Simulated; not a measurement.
# EuZnPb (C2/m): the equilibrium volume

Aim: the volume at which the pressure of EuZnPb (C2/m) vanishes.

Program: an electronic-structure code. Level of theory: DFT r²SCAN, scalar-relativistic, plane waves, PAW. These are calculated values, not measurements.

4 further runs of the same task are left out: 2 that didn't finish, 2 set aside as unsound or not needed. Runs told in other sessions of the task aren't counted.

### Step 1. The starting structure

Symmetry: C2/m, No. 12, monoclinic system. Conventional cell: a = 11.542 Å, b = 4.897 Å, c = 7.805 Å, α = 90.00°, β = 131.29°, γ = 90.00°. Around Eu (site symmetry m) lie 6 Zn at 3.34 to 3.74 Å and 6 Pb at 3.40 to 3.67 Å. Pb (site symmetry m) has 3 Zn at 2.90 to 3.08 Å and 1 Pb at 3.21 Å and 6 Eu at 3.40 to 3.67 Å in its first shell of neighbours. Zn (site symmetry m) has 1 Zn at 2.60 Å and 3 Pb at 2.90 to 3.08 Å and 4 Eu at 3.34 to 3.47 Å in its first shell of neighbours.

As a file:

```xyz
6
Lattice="5.7712 -2.4483 0.0000 5.7712 2.4483 0.0000 -5.1496 0.0000 5.8645" Properties=species:S:1:pos:R:3 pbc="T T T"
Eu    2.1664    0.0000    4.6159
Eu    4.2264    0.0000    1.2486
Pb    5.5790    0.0000    4.4799
Pb    0.8138    0.0000    1.3846
Zn   -1.4114    0.0000    3.5104
Zn    7.8042    0.0000    2.3541
```

The moments start at Eu 7.00 μB.

### Step 2. The first run (r²SCAN, 4×4×4 mesh)

input.yaml reads:

```yaml
crystal:
  lattice:
    - [5.77116891, -2.44832607, 0.0]
    - [5.77116891, 2.44832607, 0.0]
    - [-5.14958166, 0.0, 5.86449193]
  atoms:
    - { symbol: Eu, position: [0.538847, 0.538847, 0.787085], spin: 7.0 }
    - { symbol: Eu, position: [0.461153, 0.461153, 0.212915], spin: 7.0 }
    - { symbol: Pb, position: [0.824165, 0.824165, 0.763907] }
    - { symbol: Pb, position: [0.175835, 0.175835, 0.236093] }
    - { symbol: Zn, position: [0.144774, 0.144774, 0.598584] }
    - { symbol: Zn, position: [0.855226, 0.855226, 0.401416] }
basis:
  ecutwfc: 500
kpoints:
  mp_grid: { grid: [4, 4, 4] }
hamiltonian:
  xc: r2scan
scf:
  occupations: { method: gaussian, width: 0.1 }
  lower_state_search: "off"
output:
  forces: true
  stress: true
  eigenvalues: true
  populations: true
  hubbard: { sites: [{ species: Eu, l: f }] }
magnetization:
  spin_polarized: true
```

The run is started by

```console
dft run input.yaml --threads 8 --pin off --max-ram 14336MiB --backend cpu --events-out ev --progress --plain --runs-dir out
```

Output:

```text
Warning: RAYON_NUM_THREADS=8 ignored (pool sized by the plan → 8); use --threads N
Eu: projections on atomic orbitals take those of the free atom [Kr 4d10] 4f7 5s2 5p6 5d0 6s2, of charge +0.00 (hamiltonian.pseudopotentials.projection_atoms); the dataset's partial waves leave at most 1.0e-3 of an orbital's norm unspanned inside its sphere
Engine: dft, aarch64-unknown-linux-gnu
Pseudopotentials: kind: paw
Pseudopotential: Eu, paw, valence charge 17, recommended cutoff 500 eV (meta_gga), Eu.paw
Pseudopotential: Pb, paw, valence charge 14, recommended cutoff 500 eV (meta_gga), Pb.paw
Pseudopotential: Zn, paw, valence charge 12, recommended cutoff 500 eV (meta_gga), Zn.paw
Functional definition: r2SCAN
  parameter k0 = 0.174
  parameter k1 = 0.065
  parameter a1 = 4.9479
  exchange = r2scan_x(k0 = k0, k1 = k1, a1 = a1)
  correlation = r2scan_c
Crystal: 6 atoms, lattice volume = 165.727 Å³
Basis set: ecut = 500 eV, 4193 PW (Γ), exchange–correlation on 192×192×240 points (64 copies of the dense FFT grid, shifted against one another)
Bands: 60, of which v1, the nominal top of the filled ones, is band 43 counted from 1 (42 counted from 0)
Symmetry: 4 space group operations
Space group: C2/m (ITA 12), of the structure as read, at distance tolerance 5.5e-5 Å
Magnetic group: BNS 12.58 (UNI 65), of the structure as read, at distance tolerance 5.5e-5 Å
k-points: 24 of 64
Non-local potential: Eu, projectors of the file, l = 0: 3, l = 1: 2, l = 2: 2, l = 3: 3
Non-local potential: Pb, projectors of the file, l = 0: 2, l = 1: 2, l = 2: 2, l = 3: 2
Non-local potential: Zn, projectors of the file, l = 0: 2, l = 1: 2, l = 2: 3, l = 3: 1
PAW form: soft (Blöchl's): semilocal exchange-correlation on the pseudo side does not see the compensation charge
PAW frozen core: Eu, regenerated for the run's functional (the file was generated under x = pbe(κ = 0.804, μ = 0.2195149727645171), c = pbe(β = 0.06672455060314922))
PAW frozen core: Pb, regenerated for the run's functional (the file was generated under x = pbe(κ = 0.804, μ = 0.2195149727645171), c = pbe(β = 0.06672455060314922))
PAW frozen core: Zn, regenerated for the run's functional (the file was generated under x = pbe(κ = 0.804, μ = 0.2195149727645171), c = pbe(β = 0.06672455060314922))
PAW one-centre angular grid: Eu, 2702 points (default); XC on 160 Gauss nodes
PAW one-centre angular grid: Pb, 590 points (default); XC on 160 Gauss nodes
PAW one-centre angular grid: Zn, 590 points (default); XC on 261 of its mesh's 2673 points in the sphere
Initial density: superposition of atomic densities (chi_scale 0.1, normalization cell)
Starting moments: Σ|m| = 14 μB on 2 of 6 sites
Initial wavefunctions: pseudopotential atomic-orbital guess
Functional: x = r2scan, c = r2scan; τ floored in thin density (d = 2e-4 eV/Å³)
SCF iter   1: F=-48051.121415 eV  HF=-48048.742375 eV  |F-HF|=2.38e0  |Δ(HF+E_count)|=         —  Δρ=2.26e-1 (↑2.26e-1 ↓1.70e-1)  dr2=7.24e0  dr2_τ=5.83e-1  dr2_m=5.93e1  M=15.274 μB ∫|m|=15.441 μB  β_m=1.00  ethr=3.10e-3  ⟨swp⟩=7.0  Hψ=12111  notcnv=0  defer=1
preconditioner: auto → Kerker (q_TF=auto, 2.446 Å⁻¹)  [metal: Δε(μ)=0.011 eV  Ē_g=12.013 eV  σ=0.100 eV  W_gap=0.06  n_scr=40 (ndim 8)  ℏωp=26.1 eV  f_vac=0.000  D(μ)=3.25/eV (n_scr^D=16)]
spin=Collinear: Kerker preconditioning applied to the charge; magnetization (m = ρ↑ − ρ↓) channel mixes plain (no charge-response kernel on spin).
SCF iter   2: F=-48054.170532 eV  HF=-48033.264567 eV  |F-HF|=2.09e1  |Δ(HF+E_count)|=    1.55e1  Δρ=4.38e-2 (↑4.38e-2 ↓2.05e-2)  dr2=1.65e0  dr2_τ=1.17e-1  dr2_m=1.40e0  M=14.631 μB ∫|m|=14.943 μB  β_m=1.00  ethr=3.10e-3  ⟨swp⟩=3.9  Hψ=8003  notcnv=0  defer=196  κ⁻¹=1.0e0(r=1)
SCF iter   3: F=-48054.786678 eV  HF=-48039.790158 eV  |F-HF|=1.50e1  |Δ(HF+E_count)|=    6.53e0  Δρ=6.66e-3 (↑6.66e-3 ↓5.55e-3)  dr2=2.32e-1  dr2_τ=3.49e-3  dr2_m=7.72e-3  M=14.274 μB ∫|m|=14.622 μB  β_m=0.30  ethr=1.92e-3  ⟨swp⟩=4.2  Hψ=7072  notcnv=0  defer=250  κ⁻¹=1.1e-2(r=2)
SCF iter   4: F=-48055.308392 eV  HF=-48047.765522 eV  |F-HF|=7.54e0  |Δ(HF+E_count)|=    7.98e0  Δρ=1.22e-2 (↑1.22e-2 ↓6.09e-3)  dr2=5.34e-1  dr2_τ=8.60e-3  dr2_m=3.12e-2  M=14.384 μB ∫|m|=14.728 μB  β_m=1.00  ethr=2.70e-4  ⟨swp⟩=2.5  Hψ=5808  notcnv=0  defer=251  κ⁻¹=9.7e-3(r=3)
SCF iter   5: F=-48055.857548 eV  HF=-48052.265769 eV  |F-HF|=3.59e0  |Δ(HF+E_count)|=    4.50e0  Δρ=1.07e-2 (↑1.07e-2 ↓3.50e-3)  dr2=1.09e-1  dr2_τ=5.89e-3  dr2_m=6.51e-2  M=14.143 μB ∫|m|=14.477 μB  β_m=0.30  ethr=2.70e-4  ⟨swp⟩=4.1  Hψ=7790  notcnv=0  defer=292  κ⁻¹=7.5e-4(r=4)
SCF iter   6: F=-48055.814566 eV  HF=-48054.232521 eV  |F-HF|=1.58e0  |Δ(HF+E_count)|=    1.97e0  Δρ=1.00e-2 (↑1.00e-2 ↓4.82e-3)  dr2=2.76e-1  dr2_τ=3.59e-3  dr2_m=2.30e-2  M=14.306 μB ∫|m|=14.630 μB  β_m=1.00  ethr=1.27e-4  ⟨swp⟩=3.5  Hψ=6097  notcnv=0  defer=291  κ⁻¹=7.9e-5(r=5)
SCF iter   7: F=-48056.047603 eV  HF=-48055.439363 eV  |F-HF|=6.08e-1  |Δ(HF+E_count)|=    1.21e0  Δρ=8.60e-3 (↑8.60e-3 ↓3.25e-3)  dr2=1.76e-1  dr2_τ=2.86e-3  dr2_m=1.86e-2  M=14.275 μB ∫|m|=14.583 μB  β_m=1.00  ethr=1.27e-4  ⟨swp⟩=3.2  Hψ=5751  notcnv=0  defer=291  κ⁻¹=2.5e-5(r=6)
SCF iter   8: F=-48056.230786 eV  HF=-48055.932063 eV  |F-HF|=2.99e-1  |Δ(HF+E_count)|=   4.93e-1  Δρ=4.42e-3 (↑4.42e-3 ↓1.49e-3)  dr2=1.91e-2  dr2_τ=1.19e-3  dr2_m=1.27e-2  M=14.147 μB ∫|m|=14.446 μB  β_m=0.30  ethr=1.27e-4  ⟨swp⟩=3.6  Hψ=5957  notcnv=0  defer=290  κ⁻¹=1.3e-5(r=7)
SCF iter   9: F=-48056.241326 eV  HF=-48056.107836 eV  |F-HF|=1.33e-1  |Δ(HF+E_count)|=   1.76e-1  Δρ=4.00e-3 (↑4.00e-3 ↓1.64e-3)  dr2=3.63e-2  dr2_τ=3.47e-4  dr2_m=4.43e-3  M=14.225 μB ∫|m|=14.524 μB  β_m=1.00  ethr=2.22e-5  ⟨swp⟩=2.6  Hψ=5913  notcnv=0  defer=286  κ⁻¹=1.2e-5(r=8)
SCF iter  10: F=-48056.252819 eV  HF=-48056.219840 eV  |F-HF|=3.30e-2  |Δ(HF+E_count)|=   1.12e-1  Δρ=3.62e-3 (↑3.62e-3 ↓1.02e-3)  dr2=2.91e-2  dr2_τ=2.70e-4  dr2_m=3.65e-3  M=14.228 μB ∫|m|=14.524 μB  β_m=1.00  ethr=2.22e-5  ⟨swp⟩=2.1  Hψ=4331  notcnv=0  defer=285  κ⁻¹=6.1e-6(r=8)
SCF iter  11: F=-48056.281208 eV  HF=-48056.259642 eV  |F-HF|=2.16e-2  |Δ(HF+E_count)|=   3.98e-2  Δρ=1.21e-3 (↑1.21e-3 ↓6.34e-4)  dr2=4.42e-3  dr2_τ=1.18e-4  dr2_m=4.35e-4  M=14.205 μB ∫|m|=14.500 μB  β_m=1.00  ethr=2.22e-5  ⟨swp⟩=2.6  Hψ=5355  notcnv=0  defer=285  κ⁻¹=1.8e-6(r=8)
SCF iter  12: F=-48056.286837 eV  HF=-48056.276029 eV  |F-HF|=1.08e-2  |Δ(HF+E_count)|=   1.64e-2  Δρ=3.27e-4 (↑3.27e-4 ↓2.97e-4)  dr2=2.64e-5  dr2_τ=3.23e-5  dr2_m=1.42e-4  M=14.190 μB ∫|m|=14.486 μB  β_m=1.20  ethr=5.14e-6  ⟨swp⟩=2.1  Hψ=5229  notcnv=0  defer=285
Mixer restart at iter 12: flushing history
spin-set hold released at iteration 12 (site moments contracting): the magnetisation degrees of freedom join the quasi-Newton model from the next iteration; the mixer history was flushed
SCF iter  13: F=-48056.287392 eV  HF=-48056.283057 eV  |F-HF|=4.34e-3  |Δ(HF+E_count)|=   7.03e-3  Δρ=2.81e-4 (↑2.81e-4 ↓8.29e-5)  dr2=6.79e-5  dr2_τ=1.01e-5  dr2_m=4.08e-5  M=14.190 μB ∫|m|=14.487 μB  β_m=1.20  ethr=3.07e-8  ⟨swp⟩=3.1  Hψ=6165  notcnv=0  defer=286  κ⁻¹=1.0e0(r=1)
SCF iter  14: F=-48056.287599 eV  HF=-48056.285635 eV  |F-HF|=1.96e-3  |Δ(HF+E_count)|=   2.58e-3  Δρ=1.05e-4 (↑1.05e-4 ↓7.23e-5)  dr2=2.74e-5  dr2_τ=5.40e-6  dr2_m=2.61e-6  M=14.191 μB ∫|m|=14.489 μB  β_m=1.20  ethr=3.07e-8  ⟨swp⟩=2.5  Hψ=4808  notcnv=0  defer=286  κ⁻¹=3.8e-1(r=2)
SCF iter  15: F=-48056.287692 eV  HF=-48056.286937 eV  |F-HF|=7.55e-4  |Δ(HF+E_count)|=   1.30e-3  Δρ=1.79e-4 (↑1.79e-4 ↓3.75e-5)  dr2=3.91e-5  dr2_τ=5.87e-7  dr2_m=1.30e-5  M=14.190 μB ∫|m|=14.488 μB  β_m=1.20  ethr=3.07e-8  ⟨swp⟩=2.0  Hψ=4660  notcnv=0  defer=286  κ⁻¹=4.7e-2(r=3)
SCF iter  16: F=-48056.287756 eV  HF=-48056.287769 eV  |F-HF|=1.27e-5  |Δ(HF+E_count)|=   8.32e-4  Δρ=1.03e-4 (↑1.03e-4 ↓2.12e-5)  dr2=1.99e-5  dr2_τ=3.62e-8  dr2_m=3.55e-6  M=14.190 μB ∫|m|=14.488 μB  β_m=1.20  ethr=3.07e-8  ⟨swp⟩=3.0  Hψ=4954  notcnv=0  defer=286  κ⁻¹=6.9e-3(r=4)
SCF iter  17: F=-48056.287757 eV  HF=-48056.287693 eV  |F-HF|=6.31e-5  |Δ(HF+E_count)|=   7.54e-5  Δρ=3.51e-5 (↑3.51e-5 ↓1.31e-5)  dr2=5.17e-6  dr2_τ=4.33e-8  dr2_m=2.81e-7  M=14.190 μB ∫|m|=14.488 μB  β_m=1.20  ethr=2.32e-8  ⟨swp⟩=2.0  Hψ=4653  notcnv=0  defer=286  κ⁻¹=2.3e-3(r=5)
SCF iter  18: F=-48056.287765 eV  HF=-48056.287764 eV  |F-HF|=4.45e-7  |Δ(HF+E_count)|=   7.09e-5  Δρ=2.69e-5 (↑2.69e-5 ↓7.96e-6)  dr2=1.33e-6  dr2_τ=2.50e-9  dr2_m=1.87e-7  M=14.191 μB ∫|m|=14.489 μB  β_m=1.20  ethr=6.01e-9  ⟨swp⟩=2.5  Hψ=4807  notcnv=0  defer=286  κ⁻¹=2.3e-4(r=6)
SCF iter  19: F=-48056.287765 eV  HF=-48056.287765 eV  |F-HF|=2.51e-8  |Δ(HF+E_count)|=   5.69e-7  Δρ=2.54e-5 (↑2.54e-5 ↓6.15e-6)  dr2=1.11e-6  dr2_τ=2.81e-9  dr2_m=1.78e-7  M=14.191 μB ∫|m|=14.489 μB  β_m=1.20  ethr=1.55e-9  ⟨swp⟩=2.0  Hψ=4318  notcnv=0  defer=286  κ⁻¹=2.0e-4(r=7)
SCF iter  20: F=-48056.287764 eV  HF=-48056.287748 eV  |F-HF|=1.62e-5  |Δ(HF+E_count)|=   1.71e-5  Δρ=1.56e-5 (↑1.56e-5 ↓5.16e-6)  dr2=2.43e-7  dr2_τ=1.12e-8  dr2_m=1.40e-7  M=14.191 μB ∫|m|=14.489 μB  β_m=1.20  ethr=1.29e-9  ⟨swp⟩=2.0  Hψ=4658  notcnv=0  defer=286  κ⁻¹=2.6e-5(r=8)
SCF iter  21: F=-48056.287765 eV  HF=-48056.287759 eV  |F-HF|=5.50e-6  |Δ(HF+E_count)|=   1.17e-5  Δρ=6.79e-6 (↑6.79e-6 ↓3.53e-6)  dr2=4.73e-8  dr2_τ=4.22e-9  dr2_m=3.39e-8  M=14.191 μB ∫|m|=14.489 μB  β_m=1.20  ethr=1.16e-10  ⟨swp⟩=15.0  Hψ=15617  notcnv=0  κ⁻¹=2.1e-5(r=8)
SCF iter  22: F=-48056.287765 eV  HF=-48056.287764 eV  |F-HF|=8.29e-7  |Δ(HF+E_count)|=   5.04e-6  Δρ=1.65e-6 (↑1.65e-6 ↓1.52e-6)  dr2=5.29e-9  dr2_τ=6.72e-10  dr2_m=2.65e-9  M=14.191 μB ∫|m|=14.489 μB  β_m=1.20  ethr=5.50e-11  ⟨swp⟩=5.4  Hψ=11263  notcnv=0  κ⁻¹=2.9e-5(r=8)
SCF iter  23: F=-48056.287765 eV  HF=-48056.287765 eV  |F-HF|=1.23e-8  |Δ(HF+E_count)|=   8.75e-7  Δρ=1.08e-6 (↑1.08e-6 ↓5.73e-7)  dr2=2.50e-9  dr2_τ=4.03e-11  dr2_m=5.20e-10  M=14.191 μB ∫|m|=14.489 μB  ethr=6.15e-12  ⟨swp⟩=4.6  Hψ=9459  notcnv=0
SCF 1 converged in 23 iterations: F = -48056.287765 eV  dr2 = 2.50e-9
this state was not tested for a lower state beside it, because the mixer in use, unlike msr1, does not test its closes by its own steps (another_mixer; see scf.mixing.algorithm and scf.lower_state_search)
SCF converged after 23 iterations
Magnetization: 14.1908 μB (50.0954 up, 35.9046 down)
Absolute magnetization: 14.4990 μB (∫|ρ↑−ρ↓|, with the PAW one-centre terms)
Spin contamination: 0.0984 ħ² per cell (⟨S²⟩ above its minimum at these occupations)
Per-site moments (μB) at R_I (Å): [(6.909805246803896, 1.3760209009604247), (6.909805246803899, 1.3760209009604243), (-0.016250277940402128, 1.1970223529185597), (-0.016250277940402316, 1.1970223529185597), (-0.010385781474487482, 1.0717596732569872), (-0.010385781474487977, 1.0717596732569872)]
Free energy (F): -48056.287765 eV
Harris-Foulkes:  -48056.287765 eV  (|F-HF|=1.23e-8)
Internal energy: -48056.272906 eV  (E = F + TS)
E sigma→0 (E₀):  -48056.280335 eV
Entropy (-TS):   -0.014860 eV (-2.477 meV/atom)
Fermi energy:    10.521895 eV
--- Per-component energies (eV) ---
  E_band       = -59.224770
  E_kinetic    = 1542.625406
  E_local      = -9499.304173  (includes V_loc(G=0)·N_el)
  E_nonlocal   = 2877.026336
  E_hartree    = 3882.673248
  E_xc         = -1003.132062
  E_vxc        = -845.853181  (∫ρ·V_xc dr)
  E_paw        = -37384.945878  (= ΣΔE_a)
  E_vpaw       = -1953.283478  (= ΣTr[D̂ρ^β])
  E_aug_tail   = -0.000074  (compensation charges beyond the density's cutoff)
  E_vtau       = 54.219440  (kinetic-family band-sum trace: ∫τ·v_τ [+ j·A + Jᵃ·Aᵃ] dr)
  E_ewald      = -8473.342963
  E_core_change = 2.127254  (= ΣΔE_core)
  E_smearing   = -0.014860  (= −TS)
  E_closure    = 0.000000  (closes the sum)
  Σ components = -48056.287765   (vs F -48056.287765, Δ=0.00e0)
--- Forces (eV/Å), atoms counted from 1 ---
  atom   1  Eu    -0.00555539    -0.00000000     0.02754556
  atom   2  Eu     0.00555539     0.00000000    -0.02754556
  atom   3  Pb     0.02623536     0.00000000    -0.00848511
  atom   4  Pb    -0.02623536    -0.00000000     0.00848511
  atom   5  Zn    -0.00443139    -0.00000000    -0.08480605
  atom   6  Zn     0.00443139     0.00000000     0.08480605
  max |Σ_I F_I| component: 0.00e0 eV/Å
--- Stress (GPa, compression-positive) ---
       -1.790014       0.000000      -0.140536
        0.000000      -2.286404      -0.000000
       -0.140536      -0.000000      -1.450388
  P = ⅓ Tr σ = -1.8423 GPa (-18.423 kbar)
--- Band table (eV; the first three rows and the last of 48) ---
  k-point 0 ↑: bands = ["-32.3510", "-32.3396", "-10.6618", "-10.5776", "-10.5481", "-10.5115", "-10.5044", "-10.4548", "-6.8675", "-6.7668", "-6.7493", "-6.6835", "-6.6708", "-6.6636", "-6.6614", "-6.6493", "-6.6327", "-6.5949", "0.0824", "2.0630", "2.8737", "2.9780", "3.0318", "3.0831", "3.1140", "3.1654", "3.2442", "3.2849", "3.3314", "3.5126", "6.1273", "7.7317", "8.0997", "8.9029", "8.9906", "9.2977", "9.7701", "10.0675", "10.0704", "10.0779", "10.0891", "10.0927", "10.1091", "10.1220", "10.1329", "10.1369", "10.1435", "10.1622", "10.1834", "10.2619", "10.4700", "11.0703", "11.9458", "12.4549", "12.7033", "13.4456", "14.2564", "14.2968", "15.0186", "15.0241"]
  k-point 1 ↑: bands = ["-32.3494", "-32.3412", "-10.6358", "-10.5832", "-10.5439", "-10.5148", "-10.5004", "-10.4840", "-6.8745", "-6.7786", "-6.7562", "-6.6819", "-6.6777", "-6.6616", "-6.6550", "-6.6389", "-6.6283", "-6.5919", "0.3434", "1.7720", "2.8738", "2.9761", "3.0284", "3.0885", "3.1128", "3.1630", "3.2417", "3.2743", "3.3294", "3.3625", "6.2625", "7.5624", "8.5267", "8.7215", "9.1800", "9.4078", "10.0153", "10.0488", "10.0636", "10.0726", "10.0791", "10.1007", "10.1200", "10.1263", "10.1379", "10.1521", "10.1634", "10.1664", "10.2477", "10.2574", "10.6331", "11.1812", "11.5454", "12.2238", "12.2283", "13.2128", "13.7713", "14.2433", "14.9613", "15.2011"]
  k-point 2 ↑: bands = ["-32.3459", "-32.3446", "-10.5959", "-10.5809", "-10.5426", "-10.5320", "-10.5167", "-10.4977", "-6.8810", "-6.7891", "-6.7631", "-6.6869", "-6.6728", "-6.6615", "-6.6519", "-6.6296", "-6.6247", "-6.5891", "0.9615", "1.0951", "2.8739", "2.9741", "3.0286", "3.1016", "3.1115", "3.1606", "3.2083", "3.2393", "3.2983", "3.3328", "6.5462", "7.3072", "8.6598", "8.6949", "9.2529", "9.6436", "10.0225", "10.0492", "10.0764", "10.0785", "10.0798", "10.1208", "10.1210", "10.1303", "10.1342", "10.1546", "10.1672", "10.1935", "10.2718", "10.4430", "10.7775", "10.8273", "11.8841", "12.0862", "12.7438", "13.0544", "13.5263", "13.6465", "14.1955", "14.3727"]
  k-point 23 ↓: bands = ["-28.6405", "-28.6371", "-7.9746", "-7.9483", "-7.9148", "-7.8700", "-7.8495", "-7.8471", "-6.8676", "-6.7494", "-6.7128", "-6.6811", "-6.6755", "-6.6737", "-6.6522", "-6.6403", "-6.6400", "-6.5493", "0.4889", "2.0197", "2.8482", "2.9576", "2.9925", "3.1209", "3.1513", "3.1619", "3.2603", "3.2674", "3.3738", "3.4874", "5.4364", "7.0797", "8.8554", "9.0696", "9.9321", "10.3759", "11.3874", "11.7573", "12.8802", "12.8887", "12.9940", "13.3192", "13.7399", "14.4253", "14.4382", "15.3246", "15.6492", "15.8318", "15.9316", "16.1381", "16.3777", "16.3934", "16.4879", "16.5010", "16.5164", "16.5220", "16.5569", "16.6112", "16.6137", "16.7519"]
--- Löwdin populations: 6 sites ---
  site symbol       q [e]    m [muB]
     0     Eu     17.1092     7.1603
     1     Eu     17.1092     7.1603
     2     Pb     14.6577    -0.0478
     3     Pb     14.6577    -0.0478
     4     Zn     10.9447    -0.0189
     5     Zn     10.9447    -0.0189
  spilling = 0.006707 (of n_electrons = 86.000000)
--- Occupation matrices: 2 shells (Löwdin-built; ε = 2.00e-2, provisional) ---
  Eu0 f_4F: site group Cs (m)
  Eu0 f_4F up     Tr n = 6.8836  λ = 0.968 0.975 0.982 0.986 0.987 0.989 0.995  [7× z3 0.14 A'(0.57)]
  Eu0 f_4F dn     Tr n = 0.0194  λ = 0.002 0.002 0.002 0.003 0.003 0.004 0.004  [7× z3 0.14 A'(0.57)]
  Eu1 f_4F: site group Cs (m)
  Eu1 f_4F up     Tr n = 6.8836  λ = 0.968 0.975 0.982 0.986 0.987 0.989 0.995  [7× z3 0.14 A'(0.57)]
  Eu1 f_4F dn     Tr n = 0.0194  λ = 0.002 0.002 0.002 0.003 0.003 0.004 0.004  [7× z3 0.14 A'(0.57)]
  Tr n, λ and their labels are of the run-group-symmetrised matrices; stabiliser: 4 of 8 elements of G0×{1,Θ} (closed), max defect 6.0e-15 at τ = 4.2e-3
```

It took 26 s on 8 threads of Arm Neoverse V2, shared host; peak memory 1.7 GiB.

In short: volume 27.621 Å³/atom, pressure -1.84 GPa, a metal on this mesh, spin moments in the atoms' spheres Eu 6.91 μB.

(Continued in part 2 of 2.)
